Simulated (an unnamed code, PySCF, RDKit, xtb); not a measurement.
# Which structure has the formula CaCl?, part 2 of 2

Given the formula CaCl (odd number of electrons) and nothing else, which arrangement of the atoms is the most stable in the gas at 298.15 K, and what are its properties?

xtb, the unnamed code and PySCF; isolated molecules.

## 11. Density, orbitals and dipole (PBE0/def2-TZVPD)

The input, input.yaml:

```yaml
crystal:
  periodic: [false, false, false]
  atoms:
    - symbol: Ca
      position_ang: [0.000000, 0.000000, -1.214950]
    - symbol: Cl
      position_ang: [0.000000, 0.000000, 1.214950]
basis:
  gaussian:
    orbitals: def2-TZVPD
magnetization:
  spin_polarized: true
  initial_magnetization: 1
hamiltonian:
  xc: {name: PBE0}
output: {forces: true, orbitals: {seedname: orbitals}}
```

Command:

```console
$ dft run input.yaml --threads 1 --pin off --max-ram 2610MiB --events-out events.jsonl --progress --plain --runs-dir runs
```

The program printed (excerpt; [...] marks lines left out):

```text
Warning: RAYON_NUM_THREADS=1 ignored (pool sized by the plan → 1); use --threads N
Functional definition: PBE0
  name "PBE0"
[...]
707 factors; their error is unknown
[...]
mean field -30953.87900956 eV, -1137.5340723084 hartree, gradient 8.4e-6 eV, S^2 0.750206; 0 other end points of the search recorded, 0 dependent functions left out
[...]
reference -30953.87904319 eV, -1137.5340735445 hartree; 19, 18 occupied and 63, 64 virtual orbitals, 707 factors
Total energy: -30953.87904319 eV, -1137.5340735445 hartree
Atom 0 at     0.000000     0.000000    -1.214950 Å, force    -0.000000     0.000000    -0.029377 eV/Å
Atom 1 at     0.000000     0.000000     1.214950 Å, force    -0.000000    -0.000000     0.029377 eV/Å
Dipole moment:    -0.000000     0.000000    -0.810126 e Å
```

Wall time 2.9 s (1 thread of Arm Neoverse V2, shared host).

## 12. Frequencies after a tight-binding relaxation (GFN2-xTB)

The input, start.xyz:

```xyz
2
c731
Ca     0.000000     0.000000    -1.214950
Cl     0.000000     0.000000     1.214950
```

Command:

```console
$ xtb start.xyz --gfn 2 --ohess tight --uhf 1
```

The program printed (excerpt; [...] marks lines left out):

```text
* xtb version 6.7.1
[...]
          :  # basis functions                  20          :
[...]
          :  # electrons                         9          :
[...]
          :  Hamiltonian                  GFN2-xTB          :
[...]
          :  net charge                          0          :
          :  unpaired electrons                  1          :
[...]
   *** convergence criteria satisfied after 13 iterations ***
[...]
   *** GEOMETRY OPTIMIZATION CONVERGED AFTER 5 ITERATIONS ***
[...]
   *** convergence criteria satisfied after 3 iterations ***
[...]
         ::                     SUMMARY                     ::
         :::::::::::::::::::::::::::::::::::::::::::::::::::::
         :: total energy              -5.038059053649 Eh    ::
         :: gradient norm              0.000002189663 Eh/a0 ::
         :: HOMO-LUMO gap              4.115383432660 eV    ::
         ::.................................................::
         :: SCC energy                -5.041216508016 Eh    ::
         :: -> isotropic ES            0.046797669489 Eh    ::
         :: -> anisotropic ES          0.000333853800 Eh    ::
         :: -> anisotropic XC         -0.000449713422 Eh    ::
         :: -> dispersion             -0.001125387048 Eh    ::
         :: repulsion energy           0.003157454367 Eh    ::
         :: add. restraining           0.000000000000 Eh    ::
         :: total charge               0.000000000000 e     ::
         :::::::::::::::::::::::::::::::::::::::::::::::::::::
[...]
         5        1.0000           -0.2974184              -8.0932 (HOMO)
         6                         -0.1461808              -3.9778 (LUMO)
[...]
     #   Z          covCN         q      C6AA      α(0)
     1  20          0.696     0.503  1306.524   145.181
     2  17          0.696    -0.503   115.434    16.432
[...]
molecular dipole:
                 x           y           z       tot (Debye)
 q only:       -0.000      -0.000      -2.250
   full:       -0.000      -0.000      -1.853       4.709
Molecule has the following symmetry elements: (Cinf) (sigma)
[...]
          | TOTAL ENERGY               -5.038059053649 Eh   |
          | TOTAL ENTHALPY             -5.033679408107 Eh   |
          | TOTAL FREE ENERGY          -5.060618545737 Eh   |
          | GRADIENT NORM               0.000002194686 Eh/α |
[...]
```

## 13. Electronic excitations (TD-PBE0/def2-SVPD)

The input, calc.py:

```python
from pyscf import gto, dft, tdscf

mol = gto.M(
    atom=[
    ('Ca', (0.000000, 0.000000, -1.214950)),
    ('Cl', (0.000000, 0.000000, 1.214950)),
],
    max_memory=1860,
    charge=0,
    verbose=3,
    spin=1,
    basis='def2-svpd',
)

mf = dft.UKS(mol)
mf.xc = 'pbe0'
mf = mf.density_fit(auxbasis='def2-universal-jkfit')
mf.max_cycle = 100
mf.grids.level = 2
mf.kernel()
if not mf.converged:
    mf = mf.newton().run(mf.mo_coeff, mf.mo_occ)

energy = mf.e_tot
print('E = %.10f Eh' % energy)

td = mf.TDA()
td.nstates = 5
td.kernel()
td.analyze()
roots = td.e * 27.211386
osc = td.oscillator_strength()
print('state   eV      nm      f')
for i, (w, f) in enumerate(zip(roots, osc), 1):
    print('%3d %9.4f %8.1f %9.5f' % (i, w, 1239.842 / w, f))
```

Command:

```console
$ OMP_NUM_THREADS=1 python calc.py
```

The program printed:

```text
WARN: HOMO -0.140674312855566 >= LUMO -0.140674312855567

converged SCF energy = -1137.30051043718  <S^2> = 0.75017404  2S+1 = 2.000174
E = -1137.3005104372 Eh
Excitation energies (eV)
[1.89418003 1.89418003 1.93577287 1.93612525 1.99237915]

** Excitation energies and oscillator strengths **
state   eV      nm      f
  1    1.8942    654.6   0.17516
  2    1.8942    654.6   0.17516
  3    1.9358    640.5   0.00000
  4    1.9361    640.4   0.00000
  5    1.9924    622.3   0.12356
```

The roots found:

| excited state | energy (eV) | strength |
| --- | --- | --- |
| 1 | 1.894 | 0.1752 |
| 2 | 1.894 | 0.1752 |
| 3 | 1.936 | 0.0000 |
| 4 | 1.936 | 0.0000 |
| 5 | 1.992 | 0.1236 |

## 14. The cation at the same geometry (PBE0/def2-TZVPD)

The input, input.yaml:

```yaml
crystal:
  periodic: [false, false, false]
  atoms:
    - symbol: Ca
      position_ang: [0.000000, 0.000000, -1.214950]
    - symbol: Cl
      position_ang: [0.000000, 0.000000, 1.214950]
basis:
  gaussian: {orbitals: def2-TZVPD}
total_charge: 1
hamiltonian: {xc: pbe0}
```

Command:

```console
$ dft run input.yaml --threads 1 --pin off --max-ram 2610MiB --events-out events.jsonl --progress --plain --runs-dir runs
```

The program printed:

```text
Warning: RAYON_NUM_THREADS=1 ignored (pool sized by the plan → 1); use --threads N
Functional definition: PBE0
  name "PBE0"
  parameter a = 0.25
  parameter kappa = 0.804
  parameter beta = 0.06672455060314922
  exchange = (1 - a)*pbe_x(kappa = kappa, mu = beta*pi^2/3) + a*exact_x
  correlation = pbe_c(beta = beta)
707 factors; their error is unknown
mean field evaluation 1: about -30940.4294 eV, gradient 5.3e1 eV
mean field evaluation 2: about -30819.5191 eV, gradient 1.9e2 eV
mean field evaluation 4: about -30947.6581 eV, gradient 6.5e0 eV
mean field evaluation 8: about -30947.8459 eV, gradient 1.0e-1 eV
mean field evaluation 16: about -30947.8459 eV, gradient 6.8e-6 eV
mean field -30947.84593530 eV, -1137.3123609189 hartree, gradient 6.8e-6 eV, S^2 0.000000; 0 other end points of the search recorded, 0 dependent functions left out
reference -30947.84597239 eV, -1137.3123622819 hartree; 18, 18 occupied and 64, 64 virtual orbitals, 707 factors
Total energy: -30947.84597239 eV, -1137.3123622819 hartree
```

Run time: 1.4 s. Hardware: 1 thread of Arm Neoverse V2, shared host.

Difference from the parent: 6.03 eV. Only this spin of the product was run; a higher spin can lie lower.

## 15. The anion at the same geometry (PBE0/def2-TZVPD)

The input, input.yaml:

```yaml
crystal:
  periodic: [false, false, false]
  atoms:
    - {symbol: Ca, position_ang: [0.000000, 0.000000, -1.214950]}
    - {symbol: Cl, position_ang: [0.000000, 0.000000, 1.214950]}
basis:
  gaussian: {orbitals: def2-TZVPD}
total_charge: -1
hamiltonian: {xc: pbe0}
scf: {lower_state_search: "off"}
```

Command:

```console
$ dft run input.yaml --threads 1 --pin off --max-ram 2610MiB --events-out events.jsonl --progress --plain --runs-dir runs
```

The program printed (excerpt; [...] marks lines left out):

```text
Warning: RAYON_NUM_THREADS=1 ignored (pool sized by the plan → 1); use --threads N
Functional definition: PBE0
  name "PBE0"
[...]
707 factors; their error is unknown
[...]
mean field -30954.92198306 eV, -1137.5724008777 hartree, gradient 4.6e-7 eV, S^2 0.000000; 0 other end points of the search recorded, 0 dependent functions left out
reference -30954.92200470 eV, -1137.5724016731 hartree; 19, 19 occupied and 63, 63 virtual orbitals, 707 factors
Total energy: -30954.92200470 eV, -1137.5724016731 hartree
Checks for a lower state left out: stability, starts, cluster_reference, orbital_swaps, neighbouring_geometries, increment
```

Wall time 0.92 s (1 thread of Arm Neoverse V2, shared host).

Parent less the species with the added electron: 1.04 eV.

## 16. Polarisability (PBE0/def2-SVPD)

The input, geometry.xyz:

```xyz
2
CaCl
Ca     0.000000     0.000000    -1.214950
Cl     0.000000     0.000000     1.214950
```

The input, job.py:

```python
import numpy
from pyscf import gto, dft
from pyscf.prop.polarizability import uks

mol = gto.M(
    atom='geometry.xyz',
    verbose=3,
    basis='def2-svpd',
    spin=1,
    max_memory=1860,
)

ks = dft.UKS(mol)
ks.xc = 'pbe0'
ks = ks.density_fit(auxbasis='def2-universal-jkfit')
ks.max_cycle = 100
ks.grids.level = 3
ks.kernel()
if not ks.converged:
    ks = ks.newton().run(ks.mo_coeff, ks.mo_occ)

e_final = ks.e_tot
print('E = %.10f Eh' % e_final)
pol = uks.Polarizability(ks)
alpha = pol.polarizability()
print('isotropic polarizability %.4f bohr^3' % (numpy.trace(alpha) / 3))
alpha_w = pol.polarizability_with_freq(freq=0.0773)
```

Command:

```console
$ OMP_NUM_THREADS=1 python job.py
```

The program printed:

```text
WARN: HOMO -0.140674000450793 >= LUMO -0.140674000450795

converged SCF energy = -1137.30051279927  <S^2> = 0.75017408  2S+1 = 2.0001741
E = -1137.3005127993 Eh
isotropic polarizability 146.1380 bohr^3
```

## 17. The quartet at the same geometry (PBE0/def2-TZVPD)

The input, input.yaml:

```yaml
crystal:
  periodic: [false, false, false]
  atoms:
    - {symbol: Ca, position_ang: [0.000000, 0.000000, -1.214950]}
    - {symbol: Cl, position_ang: [0.000000, 0.000000, 1.214950]}
basis:
  gaussian:
    orbitals: def2-TZVPD
total_charge: 0
magnetization:
  spin_polarized: true
  initial_magnetization: 3
hamiltonian:
  xc: pbe0
```

Command:

```console
$ dft run input.yaml --threads 1 --pin off --max-ram 2610MiB --events-out events.jsonl --progress --plain --runs-dir runs
```

The program printed (excerpt; [...] marks lines left out):

```text
Warning: RAYON_NUM_THREADS=1 ignored (pool sized by the plan → 1); use --threads N
Functional definition: PBE0
  name "PBE0"
[...]
707 factors; their error is unknown
[...]
mean field -30947.37041627 eV, -1137.2948859167 hartree, gradient 6.6e-6 eV, S^2 3.754291; 17 other end points of the search recorded, 0 dependent functions left out
reference -30947.37044772 eV, -1137.2948870726 hartree; 20, 17 occupied and 62, 65 virtual orbitals, 707 factors
Total energy: -30947.37044772 eV, -1137.2948870726 hartree
```

It took 34 s on 1 thread of Arm Neoverse V2, shared host.

It lies 6.51 eV above the doublet.

## 18. Stability of the SCF solution (PBE0/def2-SVP)

The input, job.py:

```python
# [Cl][Ca]
from pyscf import gto, dft

mol = gto.M(
    atom=[
    ('Ca', (0.000000, 0.000000, -1.214950)),
    ('Cl', (0.000000, 0.000000, 1.214950)),
],
    basis='def2-svp',
    verbose=3,
    spin=1,
    max_memory=1860,
)

mf = dft.UKS(mol, xc='pbe0')
mf = mf.density_fit(auxbasis='def2-universal-jkfit')
mf.max_cycle = 100
mf.grids.level = 3
mf.kernel()
if not mf.converged:
    mf = mf.newton().run(mf.mo_coeff, mf.mo_occ)

e_final = mf.e_tot
print('E(%s) = %.9f' % ('PBE0', e_final))
mo_i, mo_e, stable_i, stable_e = mf.stability(internal=True, external=True, return_status=True)
print('stable: internal', stable_i, 'external', stable_e)
```

Command:

```console
$ OMP_NUM_THREADS=1 python job.py
```

The program printed:

```text
WARN: HOMO -0.140185282707675 >= LUMO -0.140185282707674

converged SCF energy = -1137.29089628058  <S^2> = 0.75021349  2S+1 = 2.0002135
E(PBE0) = -1137.290896281
<class 'pyscf.df.df_jk.DFUKS'> wavefunction is stable in the internal stability analysis
<class 'pyscf.df.df_jk.DFUKS'> wavefunction is stable in the real -> complex stability analysis
<class 'pyscf.df.df_jk.DFUKS'> wavefunction has an UHF/UKS -> GHF/GKS instability
stable: internal True external False
```

The stability test raises a flag; for an open shell a flag towards a general spinor solution can be the free rotation of the spin.

## 19. What came out

What follows sums up all 2 parts.

| quantity | value |
| --- | --- |
| lowest structure found | [Cl][Ca], doublet, C∞v |
| funnel | 4 starts, 1 minima at GFN2-xTB, 1 screening runs, 1 relaxed, 1 ranked |
| harmonic wavenumbers, lowest and highest (PBE0-D4/def2-TZVP) | 371 and 371 cm⁻¹ |
| rotational constants, same geometry | 0.1518 cm⁻¹ |
| dipole moment (PBE0/def2-TZVPD) | 3.89 D |
| HOMO energy (highest over α and β) (PBE0/def2-TZVPD) | -4.45 eV |
| LUMO energy (lowest over α and β) (PBE0/def2-TZVPD) | -2.17 eV |
| lowest excitation (TD-PBE0/def2-SVPD) | 1.89 eV (f = 0.175) |
| vertical ionisation energy (to the singlet cation) | 6.03 eV |
| vertical electron affinity | 1.04 eV |
| vertical quartet less doublet | +6.51 eV |

In words: The search ends on `[Cl][Ca]`. A measured dipole moment is 4.257 D (Liu, Meijer, Perez-Rios, Phys. Chem. Chem. Phys. 22 (2020) 24191). The calculated dipole moment of 3.89 D is off by -0.37 D. The stability test raises a flag; for an open shell a flag towards a general spinor solution can be the free rotation of the spin. Two atoms have one connectivity; only another electronic state could lie lower.
